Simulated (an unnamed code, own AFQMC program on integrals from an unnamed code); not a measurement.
# SiGeH (doublet): AFQMC on the coupled-cluster ladder at scale of all distances = 1.763, cc-pVDZ

How near does AFQMC come to the top of the ladder for SiGeH (doublet)?

Program: unnamed code, Gaussian basis, and an in-house AFQMC program on its integrals; all values are calculated. Level of theory: cc-pVDZ, frozen cores. These are calculated values, not measurements.

To be run: PBE (unrestricted); r2SCAN (unrestricted); PBE0 (unrestricted); B3LYP (unrestricted); wB97M-V (unrestricted); B2PLYP (unrestricted); CCSD(T) on UHF; CCSDT(Q) on UHF; Phaseless AFQMC, CID trial on UHF; Phaseless AFQMC, CISD trial on UHF; CCSDT(Q) on ROHF; Phaseless AFQMC, CISD trial on ROHF; Phaseless AFQMC, CID trial on ROHF.

10 further runs of the same task are left out: 1 for a known fault of the program, 9 that didn't finish.

## 1. What is computed

The geometry derives from a PBE0/def2-TZVP stationary point (not a proven minimum). All distances are scaled together. No spin-orbit coupling is included. The filled d shell of Ge may be among the frozen orbitals whatever the setting's name suggests; the logs give the count.

3 atoms, charge 0, spin multiplicity 2.

Atoms are counted from 1 here; the program's logs count them from 0.

No contacts short enough for the rule that draws bonds.

## 2. PBE (unrestricted)

in.yaml

```yaml
crystal:
  periodic: [false, false, false]
  atoms:
    - {symbol: Si, position_ang: [0.000000, 0.000000, 0.408159]}
    - {symbol: Ge, position_ang: [0.000000, 0.000000, -3.452725]}
    - {symbol: H, position_ang: [0.000000, 0.000000, 3.044566]}
basis:
  gaussian: {orbitals: cc-pVDZ}
magnetization: {spin_polarized: true, initial_magnetization: 1}
hamiltonian: {xc: {name: PBE}}
output: {orbitals: {seedname: orbitals}}
```

Run with:

```
$ dft run in.yaml --threads 1 --pin off --events-out ev --progress --plain --max-ram 1382MiB
```

Log (excerpt; [...] marks lines left out):

```text
Functional definition: PBE
  name "PBE"
  cite "Perdew, Burke & Ernzerhof, Phys. Rev. Lett. 77, 3865 (1996) doi:10.1103/PhysRevLett.77.3865"
  parent pbe
[...]
558 factors; integrals over basis functions are off by at most 1.5e-3 eV
[...]
mean field -64391.23301987 eV, -2366.3341675347 hartree, gradient 2.4e-6 eV, S^2 1.897499; 38 other end points of the search recorded, 0 dependent functions left out
reference -64391.23305706 eV, -2366.3341689015 hartree; 24, 23 occupied and 26, 27 virtual orbitals, 558 factors
Total energy: -64391.23305706 eV, -2366.3341689015 hartree
```

Wall time 44 s (1 thread of Arm Neoverse V2, shared host).

From the report: ⟨S²⟩ of the determinant 1.897 (pure doublet: 0.75). The determinant is far from a pure spin state, so its energy mixes those of several spin states (harmless only where they are near-degenerate, as at dissociation).

## 3. r2SCAN (unrestricted)

Changes to in.yaml since step 2:

```diff
@@ -9,3 +9,2 @@
 magnetization: {spin_polarized: true, initial_magnetization: 1}
-hamiltonian: {xc: {name: PBE}}
-output: {orbitals: {seedname: orbitals}}
+hamiltonian: {xc: {name: r2SCAN}}
```

Launched as before.

Log (excerpt; [...] marks lines left out):

```text
Functional definition: r2SCAN
  name "r2SCAN"
  cite "Furness, Kaplan, Ning, Perdew & Sun, J. Phys. Chem. Lett. 11, 8208 (2020) doi:10.1021/acs.jpclett.0c02405"
  cite "Furness, Kaplan, Ning, Perdew & Sun, J. Phys. Chem. Lett. 11, 9248 (2020) doi:10.1021/acs.jpclett.0c03077"
  parent r2scan
[...]
558 factors; integrals over basis functions are off by at most 1.5e-3 eV
[...]
mean field -64402.55655047 eV, -2366.7502996090 hartree, gradient 1.6e-6 eV, S^2 2.090365; 36 other end points of the search recorded, 0 dependent functions left out
reference -64402.55656254 eV, -2366.7503000525 hartree; 24, 23 occupied and 26, 27 virtual orbitals, 558 factors
Total energy: -64402.55656254 eV, -2366.7503000525 hartree
```

Run time: 1.8 min. Hardware: 1 thread of Arm Neoverse V2, shared host.

From the report: ⟨S²⟩ of the determinant 2.090 (pure doublet: 0.75). The determinant is far from a pure spin state, so its energy mixes those of several spin states (harmless only where they are near-degenerate, as at dissociation).

## 4. PBE0 (unrestricted)

Changes to in.yaml since step 3:

```diff
@@ -9,2 +9,3 @@
 magnetization: {spin_polarized: true, initial_magnetization: 1}
-hamiltonian: {xc: {name: r2SCAN}}
+hamiltonian: {xc: {name: PBE0}}
+output: {orbitals: {seedname: orbitals}}
```

The command is unchanged.

Log (excerpt; [...] marks lines left out):

```text
Functional definition: PBE0
  name "PBE0"
  cite "Adamo & Barone, J. Chem. Phys. 110, 6158 (1999) doi:10.1063/1.478522"
  cite "Perdew, Burke & Ernzerhof, Phys. Rev. Lett. 77, 3865 (1996) doi:10.1103/PhysRevLett.77.3865"
  parent pbe
[...]
558 factors; integrals over basis functions are off by at most 1.5e-3 eV
[...]
mean field -64393.25322739 eV, -2366.4084087919 hartree, gradient 9.1e-6 eV, S^2 2.080484; 13 other end points of the search recorded, 0 dependent functions left out
reference -64393.25325594 eV, -2366.4084098412 hartree; 24, 23 occupied and 26, 27 virtual orbitals, 558 factors
Total energy: -64393.25325594 eV, -2366.4084098412 hartree
```

Wall time 19 s (1 thread of Arm Neoverse V2, shared host).

From the report: ⟨S²⟩ of the determinant 2.080 (pure doublet: 0.75). The determinant is far from a pure spin state, so its energy mixes those of several spin states (harmless only where they are near-degenerate, as at dissociation).

## 5. B3LYP (unrestricted)

Changes to in.yaml since step 4:

```diff
@@ -9,3 +9,2 @@
 magnetization: {spin_polarized: true, initial_magnetization: 1}
-hamiltonian: {xc: {name: PBE0}}
-output: {orbitals: {seedname: orbitals}}
+hamiltonian: {xc: {name: B3LYP}}
```

Launched as before.

Log (excerpt; [...] marks lines left out):

```text
Functional definition: B3LYP
  name "B3LYP"
  cite "Stephens, Devlin, Chabalowski & Frisch, J. Phys. Chem. 98, 11623 (1994) doi:10.1021/j100096a001"
  cite "Becke, Phys. Rev. A 38, 3098 (1988) doi:10.1103/PhysRevA.38.3098"
  cite "Lee, Yang & Parr, Phys. Rev. B 37, 785 (1988) doi:10.1103/PhysRevB.37.785"
  cite "Vosko, Wilk & Nusair, Can. J. Phys. 58, 1200 (1980) doi:10.1139/p80-159"
[...]
558 factors; integrals over basis functions are off by at most 1.5e-3 eV
[...]
mean field -64405.73967737 eV, -2366.8672773650 hartree, gradient 4.4e-6 eV, S^2 1.990793; 18 other end points of the search recorded, 0 dependent functions left out
reference -64405.73991830 eV, -2366.8672862192 hartree; 24, 23 occupied and 26, 27 virtual orbitals, 558 factors
Total energy: -64405.73991830 eV, -2366.8672862192 hartree
```

It took 22 s on 1 thread of Arm Neoverse V2, shared host.

From the report: ⟨S²⟩ of the determinant 1.991 (pure doublet: 0.75). The determinant is far from a pure spin state, so its energy mixes those of several spin states (harmless only where they are near-degenerate, as at dissociation).

## 6. wB97M-V (unrestricted)

Changes to in.yaml since step 5:

```diff
@@ -9,2 +9,3 @@
 magnetization: {spin_polarized: true, initial_magnetization: 1}
-hamiltonian: {xc: {name: B3LYP}}
+hamiltonian: {xc: {name: wB97M-V}}
+output: {orbitals: {seedname: orbitals}}
```

Same command.

Log (excerpt; [...] marks lines left out):

```text
Functional definition: wB97M-V
  name "wB97M-V"
  cite "Mardirossian & Head-Gordon, J. Chem. Phys. 144, 214110 (2016) doi:10.1063/1.4952647"
  cite "Becke, J. Chem. Phys. 107, 8554 (1997) doi:10.1063/1.475007"
  cite "Vydrov & Van Voorhis, J. Chem. Phys. 133, 244103 (2010) doi:10.1063/1.3521275"
  # Of w^i u^j: cxij and so on, Table III.
[...]
  gx(w, u) = 1 - cx + cx01*u + cx10*w
  gss(w, u) = css00 + css04*u^4 + css10*w + css20*w^2 + css43*w^4*u^3
  gos(w, u) = cos00 + cos10*w + (cos20 + cos21*u)*w^2 + (cos60 + cos61*u)*w^6
[...]
      + integral(e_c_pw_mod_opposite_spin*gos(b97_w_opposite, b97_u_opposite)) + vv10(b, c)
558 factors; integrals over basis functions are off by at most 1.5e-3 eV
164 factors; integrals over basis functions are off by at most 2.1e-5 eV
[...]
mean field -64399.97967058 eV, -2366.6556010198 hartree, gradient 6.7e-6 eV, S^2 2.072661; 10 other end points of the search recorded, 0 dependent functions left out
reference -64399.97970706 eV, -2366.6556023602 hartree; 24, 23 occupied and 26, 27 virtual orbitals, 558 factors
Total energy: -64399.97970706 eV, -2366.6556023602 hartree
```

It took 68 s on 1 thread of Arm Neoverse V2, shared host.

From the report: ⟨S²⟩ of the determinant 2.073 (pure doublet: 0.75). The determinant is far from a pure spin state, so its energy mixes those of several spin states (harmless only where they are near-degenerate, as at dissociation).

## 7. B2PLYP (unrestricted)

Changes to in.yaml since step 6:

```diff
@@ -9,3 +9,3 @@
 magnetization: {spin_polarized: true, initial_magnetization: 1}
-hamiltonian: {xc: {name: wB97M-V}}
-output: {orbitals: {seedname: orbitals}}
+hamiltonian: {xc: {name: B2PLYP}}
+correlation: {electrons: outside_noble_gas}
```

Same command.

Log (excerpt; [...] marks lines left out):

```text
Functional definition: B2PLYP
  name "B2PLYP"
  cite "Grimme, J. Chem. Phys. 124, 034108 (2006) doi:10.1063/1.2148954"
  cite "Becke, Phys. Rev. A 38, 3098 (1988) doi:10.1103/PhysRevA.38.3098"
  cite "Lee, Yang & Parr, Phys. Rev. B 37, 785 (1988) doi:10.1103/PhysRevB.37.785"
[...]
558 factors; integrals over basis functions are off by at most 1.5e-3 eV
[...]
mean field -64388.08886475 eV, -2366.2186219655 hartree, gradient 8.6e-7 eV, S^2 2.229661; 20 other end points of the search recorded, 0 dependent functions left out
19 core orbitals not correlated: weight in the atoms' cores, before any rotation towards them, 1.000 or more for the frozen orbitals, at most 0.000 for the correlated occupied ones
reference -64388.08901860 eV, -2366.2186276192 hartree; 5, 4 occupied and 26, 27 virtual orbitals, 558 factors
second order -3.44129091 eV of doubles, -0.00000000 eV of singles
Total energy: -64389.01816715 eV, -2366.2527731985 hartree
```

Run time: 30 s. Hardware: 1 thread of Arm Neoverse V2, shared host.

From the report: ⟨S²⟩ of the determinant 2.230 (pure doublet: 0.75). The determinant is far from a pure spin state, so its energy mixes those of several spin states (harmless only where they are near-degenerate, as at dissociation).

## 8. CCSD(T) on UHF

Changes to in.yaml since step 7:

```diff
@@ -9,3 +9,2 @@
 magnetization: {spin_polarized: true, initial_magnetization: 1}
-hamiltonian: {xc: {name: B2PLYP}}
-correlation: {electrons: outside_noble_gas}
+correlation: {method: ccsd_t, electrons: outside_noble_gas, hamiltonian_folder: ham}
```

The command is unchanged.

Log (excerpt; [...] marks lines left out):

```text
Functional definition: HF
  name "HF"
  cite "Fock, Z. Phys. 61, 126 (1930) doi:10.1007/BF01340294"
  parent pbe
[...]
558 factors; integrals over basis functions are off by at most 1.5e-3 eV
[...]
mean field -64345.40701362 eV, -2364.6500928672 hartree, gradient 1.8e-6 eV, S^2 2.553238; 86 other end points of the search recorded, 0 dependent functions left out
determinant -64345.40701362 eV, -2364.6500928672 hartree, with singles and doubles -64349.02155871 eV, -2364.7829249491 hartree
determinant -64345.37918492 eV, -2364.6490701813 hartree, with singles and doubles -64349.03615856 eV, -2364.7834614837 hartree
determinant -64345.35134330 eV, -2364.6480470207 hartree, with singles and doubles -64349.01241211 eV, -2364.7825888178 hartree
determinant -64345.27963356 eV, -2364.6454117363 hartree, with singles and doubles -64348.63165390 eV, -2364.7685962117 hartree
[...]
determinant -64343.99322988 eV, -2364.5981372730 hartree, with singles and doubles -64348.66183521 eV, -2364.7697053545 hartree
determinant -64344.46205985 eV, -2364.6153664566 hartree, with singles and doubles -64349.06888429 eV, -2364.7846641324 hartree
determinant -64342.84541094 eV, -2364.5559557049 hartree, with singles and doubles -64347.77860712 eV, -2364.7372473208 hartree
19 core orbitals not correlated: weight in the atoms' cores, before any rotation towards them, 1.000 or more for the frozen orbitals, at most 0.000 for the correlated occupied ones
reference -64345.40701362 eV, -2364.6500928672 hartree; 5, 4 occupied and 26, 27 virtual orbitals, 558 factors
second order -2.47259852 eV of doubles, -0.00000000 eV of singles
cycle   1  -3.67776690 eV  change    4.4e-6 eV  update   4.0e-6
[...]
cycle   3  -3.67776020 eV  change    2.2e-6 eV  update   1.9e-6
perturbative correction -0.11868377 eV, -0.0043615483 hartree
Total energy: -64349.20345759 eV, -2364.7896096099 hartree
```

Run time: 57 s. Hardware: 1 thread of Arm Neoverse V2, shared host.

From the report: ⟨S²⟩ of the determinant 2.553 (pure doublet: 0.75); correlation -3.7964 eV; T1 0.062; largest double amplitude 0.18. The determinant is far from a pure spin state, so its energy mixes those of several spin states (harmless only where they are near-degenerate, as at dissociation).

This run also writes the integrals to the folder ham.

## 9. CCSDT(Q) on UHF

Changes to in.yaml since step 8:

```diff
@@ -9,2 +9,2 @@
 magnetization: {spin_polarized: true, initial_magnetization: 1}
-correlation: {method: ccsd_t, electrons: outside_noble_gas, hamiltonian_folder: ham}
+correlation: {method: ccsdt_q, electrons: outside_noble_gas}
```

The command is unchanged.

Log (excerpt; [...] marks lines left out):

```text
Functional definition: HF
  name "HF"
  cite "Fock, Z. Phys. 61, 126 (1930) doi:10.1007/BF01340294"
  parent pbe
[...]
926 factors; integrals over basis functions are off by at most 2.3e-7 eV
[...]
mean field -64345.40702809 eV, -2364.6500933988 hartree, gradient 2.6e-6 eV, S^2 2.553238; 100 other end points of the search recorded, 0 dependent functions left out
determinant -64345.40702809 eV, -2364.6500933988 hartree, with singles and doubles -64349.02158111 eV, -2364.7829257723 hartree
determinant -64345.37919575 eV, -2364.6490705793 hartree, with singles and doubles -64349.03617889 eV, -2364.7834622307 hartree
determinant -64345.35135396 eV, -2364.6480474123 hartree, with singles and doubles -64349.01243109 eV, -2364.7825895153 hartree
determinant -64345.27966578 eV, -2364.6454129205 hartree, with singles and doubles -64348.63169325 eV, -2364.7685976578 hartree
[...]
determinant -64343.99326675 eV, -2364.5981386279 hartree, with singles and doubles -64348.66189372 eV, -2364.7697075046 hartree
determinant -64344.46207687 eV, -2364.6153670820 hartree, with singles and doubles -64349.06891684 eV, -2364.7846653285 hartree
determinant -64342.84543172 eV, -2364.5559564687 hartree, with singles and doubles -64347.77863966 eV, -2364.7372485168 hartree
19 core orbitals not correlated: weight in the atoms' cores, before any rotation towards them, 1.000 or more for the frozen orbitals, at most 0.000 for the correlated occupied ones
reference -64345.40702809 eV, -2364.6500933988 hartree; 5, 4 occupied and 26, 27 virtual orbitals, 926 factors
second order -2.47260889 eV of doubles, -0.00000000 eV of singles
cycle   1  -3.14744607 eV  change   -6.7e-1 eV  update   8.3e-2
[...]
cycle  56  -3.90352893 eV  change   -1.1e-6 eV  update   1.1e-6
perturbative correction -0.01006321 eV, -0.0003698162 hartree
Total energy: -64349.32062023 eV, -2364.7939152574 hartree
```

Run time: 1.8 min. Hardware: 1 thread of Arm Neoverse V2, shared host.

From the report: ⟨S²⟩ of the determinant 2.553 (pure doublet: 0.75); correlation -3.9136 eV; T1 0.090; largest double amplitude 0.26. The determinant is far from a pure spin state, so its energy mixes those of several spin states (harmless only where they are near-degenerate, as at dissociation).

## 10. Phaseless AFQMC, CID trial on UHF (settings varied)

It reads the integrals that the CCSD(T) run on this determinant wrote.

Run with:

```
$ afqmc ham --method phaseless --trial cid --walkers 20 --populations 1 --least-time 40 --time-step 0.02 --steps-per-block 25 --equilibration-blocks 20 --max-blocks 120 --target-error 0.00144 --factor-cut 1e-05 --start determinant --seed 8022 --taylor-order 6
```

Log:

```text
orbitals 31  electrons 5 4  factors 192 of 558
reference energy -2364.65009287 Eh
CCSD correlation -0.13515446 Eh in 22 cycles, weight of the determinant in the CISD state 0.7585
energy of the start -2364.784287 Eh
 block  time / (1/Eh)  mean weight  energy / Eh
     1     0.500  0.9920  -2364.780461
     2     1.000  1.0032  -2364.781663
     3     1.500  0.9892  -2364.782362
     4     2.000  0.9957  -2364.782240
     5     2.500  1.0048  -2364.784768
     6     3.000  0.9909  -2364.785600
     7     3.500  0.9914  -2364.784421
     8     4.000  1.0044  -2364.787319
     9     4.500  0.9919  -2364.786705
    10     5.000  0.9959  -2364.794835
    13     6.500  0.9921  -2364.788145
    16     8.000  1.0052  -2364.797074
    19     9.500  1.0045  -2364.792158
    22    11.000  1.0006  -2364.786222
    25    12.500  0.9957  -2364.792317
    28    14.000  1.0022  -2364.783458
    31    15.500  1.0017  -2364.772580
    34    17.000  0.9924  -2364.790680
    37    18.500  1.0057  -2364.781208
    40    20.000  0.9953  -2364.805767
    43    21.500  1.0055  -2364.804617
    46    23.000  0.9908  -2364.776824
    49    24.500  1.0065  -2364.801338
    52    26.000  1.0073  -2364.796740
    55    27.500  1.0074  -2364.800351
    58    29.000  1.0105  -2364.807975
    61    30.500  0.9646  -2364.802075
    64    32.000  1.0073  -2364.815023
    67    33.500  0.9978  -2364.803170
    70    35.000  1.0017  -2364.796063
    73    36.500  0.9914  -2364.799320
    76    38.000  0.9942  -2364.794837
    79    39.500  1.0141  -2364.807822
    82    41.000  1.0028  -2364.803757
    85    42.500  1.0057  -2364.795407
    88    44.000  1.0065  -2364.788190
    91    45.500  0.9975  -2364.789797
    94    47.000  1.0074  -2364.794014
    97    48.500  1.0077  -2364.796472
   100    50.000  1.0060  -2364.799542
   103    51.500  1.0090  -2364.797163
   106    53.000  1.0072  -2364.790920
   109    54.500  1.0050  -2364.797471
   112    56.000  0.9946  -2364.804895
   115    57.500  1.0032  -2364.801104
   118    59.000  1.0035  -2364.801824
   121    60.500  0.9970  -2364.802870
   124    62.000  1.0011  -2364.796264
   127    63.500  0.9891  -2364.795474
   130    65.000  1.0000  -2364.800086
blocks merged  error / Eh  count
     1  0.000889  110
     2  0.001119  55
     4  0.001294  27
     8  0.001638  13
energy -2364.796488 +/- 0.001294 Eh
```

Energy -64349.3906 ± 0.0352 eV. Caveats: constraint bias not in the error. The error still grows with block length (0.0305 to 0.0446 eV), so the bar may be too small.

## 11. Phaseless AFQMC, CISD trial on UHF (settings varied)

It reads the integrals that the CCSD(T) run on this determinant wrote.

Run with:

```
$ afqmc ham --method phaseless --trial cisd --walkers 160 --populations 1 --least-time 40 --time-step 0.04 --steps-per-block 50 --equilibration-blocks 2 --max-blocks 20 --target-error 0.00144 --factor-cut 0.03 --start spin_pure --seed 8119 --taylor-order 8
```

Log:

```text
orbitals 31  electrons 5 4  factors 62 of 558
reference energy -2364.65009287 Eh
CCSD correlation -0.13542773 Eh in 20 cycles, weight of the determinant in the CISD state 0.7586
energy of the start -2364.757792 Eh
 block  time / (1/Eh)  mean weight  energy / Eh
     1     2.000  1.0088  -2364.787305
     2     4.000  0.9950  -2364.794032
     3     6.000  0.9965  -2364.794192
     4     8.000  0.9987  -2364.790671
     5    10.000  0.9858  -2364.787320
     6    12.000  1.0063  -2364.793540
     7    14.000  1.0069  -2364.797135
     8    16.000  1.0029  -2364.796237
     9    18.000  1.0007  -2364.795291
    10    20.000  0.9938  -2364.799593
    11    22.000  1.0015  -2364.789944
    12    24.000  0.9984  -2364.795185
    13    26.000  0.9968  -2364.792798
    14    28.000  0.9988  -2364.792212
    15    30.000  1.0036  -2364.788582
    16    32.000  0.9924  -2364.790234
    17    34.000  1.0011  -2364.796983
    18    36.000  0.9953  -2364.789539
    19    38.000  0.9842  -2364.790081
    20    40.000  0.9986  -2364.794717
    21    42.000  1.0127  -2364.793512
    22    44.000  0.9921  -2364.789127
blocks merged  error / Eh  count
     1  0.000746  20
     2  0.000792  10
energy -2364.792853 +/- 0.000746 Eh
```

Energy -64349.2917 ± 0.0203 eV. The run doesn't count as converged. Caveats: constraint bias not in the error; error not settled.

## 12. CCSDT(Q) on ROHF

Changes to in.yaml since step 9:

```diff
@@ -8,3 +8,3 @@
   gaussian: {orbitals: cc-pVDZ}
-magnetization: {spin_polarized: true, initial_magnetization: 1}
+magnetization: {spin_polarized: false, initial_magnetization: 1}
 correlation: {method: ccsdt_q, electrons: outside_noble_gas}
```

Run with:

```
$ dft run in.yaml --threads 1 --pin off --events-out ev --progress --plain --max-ram 1382MiB
```

Log (excerpt; [...] marks lines left out):

```text
Functional definition: HF
  name "HF"
  cite "Fock, Z. Phys. 61, 126 (1930) doi:10.1007/BF01340294"
  parent pbe
[...]
926 factors; integrals over basis functions are off by at most 2.3e-7 eV
[...]
mean field -64342.74087519 eV, -2364.5521140871 hartree, gradient 6.2e-6 eV, S^2 0.750000; 32 other end points of the search recorded, 0 dependent functions left out
[...]
determinant -64342.74087519 eV, -2364.5521140871 hartree, with singles and doubles -64347.78313583 eV, -2364.7374137479 hartree
determinant -64342.72246960 eV, -2364.5514376942 hartree, with singles and doubles -64347.93062323 eV, -2364.7428338099 hartree
determinant -64342.62076098 eV, -2364.5476999711 hartree, with singles and doubles -64347.83383576 eV, -2364.7392769359 hartree
determinant -64342.12520242 eV, -2364.5294885300 hartree, with singles and doubles -64346.35878431 eV, -2364.6850697947 hartree
[...]
determinant -64341.70354084 eV, -2364.5139927529 hartree, with singles and doubles -64349.03965284 eV, -2364.7835898961 hartree
determinant -64341.59670684 eV, -2364.5100666757 hartree, with singles and doubles -64348.98773586 eV, -2364.7816819826 hartree
[...]
unrestricted determinant -64345.40702809 eV, -2364.6500933988 hartree, S^2 2.5532
19 core orbitals not correlated: weight in the atoms' cores, before any rotation towards them, 1.000 or more for the frozen orbitals, at most 0.000 for the correlated occupied ones
reference -64341.70354085 eV, -2364.5139927530 hartree; 5, 4 occupied and 26, 27 virtual orbitals, 926 factors
second order -4.69519517 eV of doubles, -0.06189794 eV of singles
cycle   1  -7.33611562 eV  change   -3.6e-6 eV  update   6.5e-2
[...]
cycle  64  -7.59175218 eV  change    3.7e-7 eV  update   4.8e-7
perturbative correction -0.02663813 eV, -0.0009789333 hartree
WARN: these amplitudes may be one of several solutions (largest doubles amplitude 0.24, level shift 3.90 eV)
Total energy: -64349.32193116 eV, -2364.7939634331 hartree
```

Wall time 68 s (1 thread of Arm Neoverse V2, shared host); peak memory 0.42 GiB.

From the report: correlation -7.6184 eV; T1 0.316; largest double amplitude 0.24. The report flags that the cluster equations may have other roots.

(Part 1 of 2 ends here.)
